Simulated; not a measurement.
Write the native input for the program that does the following.

```
Task                : relaxation of the atoms
Functional          : PBE
Potentials or basis : built-in PAW
Cutoff              : 420 eV (not typed: the program's choice for these potentials)
k mesh              : 6 × 6 × 4
Occupations         : fermi-dirac, width 0.05 eV
Spin                : no spin polarisation
```

The system is Y2H2C.

```
Y C H
1.0
     3.80182    0.00000    0.00000
    -1.90091    3.16584    0.00000
     0.00000    0.00000    5.99730
Y C H
2 1 2
Direct
  0.66667 0.33333 0.77350
  0.33333 0.66667 0.22650
  0.00000 0.00000 0.00000
  0.66667 0.33333 0.39300
  0.33333 0.66667 0.60700
```

The cell isn't the ideal one: strained by +4 %.

These files were run (other wordings do the same):

input.yaml

```yaml
crystal:
  lattice:
    - [3.801824, 0.0, 0.0]
    - [-1.900912, 3.1658424661, 0.0]
    - [0.0, 0.0, 5.9973]
  atoms:
    - { symbol: "Y", position: [0.6666666667, 0.3333333333, 0.7735] }
    - { symbol: "Y", position: [0.3333333333, 0.6666666667, 0.2265] }
    - { symbol: C, position: [0.0, 0.0, 0.0] }
    - { symbol: H, position: [0.6666666667, 0.3333333333, 0.393] }
    - { symbol: H, position: [0.3333333333, 0.6666666667, 0.607] }
hamiltonian:
  xc: pbe
  pseudopotentials: { kind: paw }
kpoints:
  mp_grid: { grid: [6, 6, 4] }
scf:
  occupations: { method: fermi_dirac, width: 0.05 }
output:
  forces: true
  stress: true
  eigenvalues: true
relax:
  f_tol: 0.01
  max_steps: 40
```

Potentials or basis: built-in PAW.

Run with:

```sh
$ dft run input.yaml --threads 2 --pin off --max-ram 5632MiB --backend cpu --events-out ev --progress --plain --runs-dir out
```

It gave:

| Quantity | Value |
| --- | --- |
| Energy gained by relaxing | 1.7 meV/atom |
| Ionic steps | 4 |
| Pressure after relaxing | -3.0 GPa |
| Band gap on the k mesh | none (metal or under the smearing width) |

Caveat: the thresholds are loose for stress.

Run time: 11 s on 2 threads of Arm Neoverse V1, with other jobs on the host, peak memory 0.37 GiB.
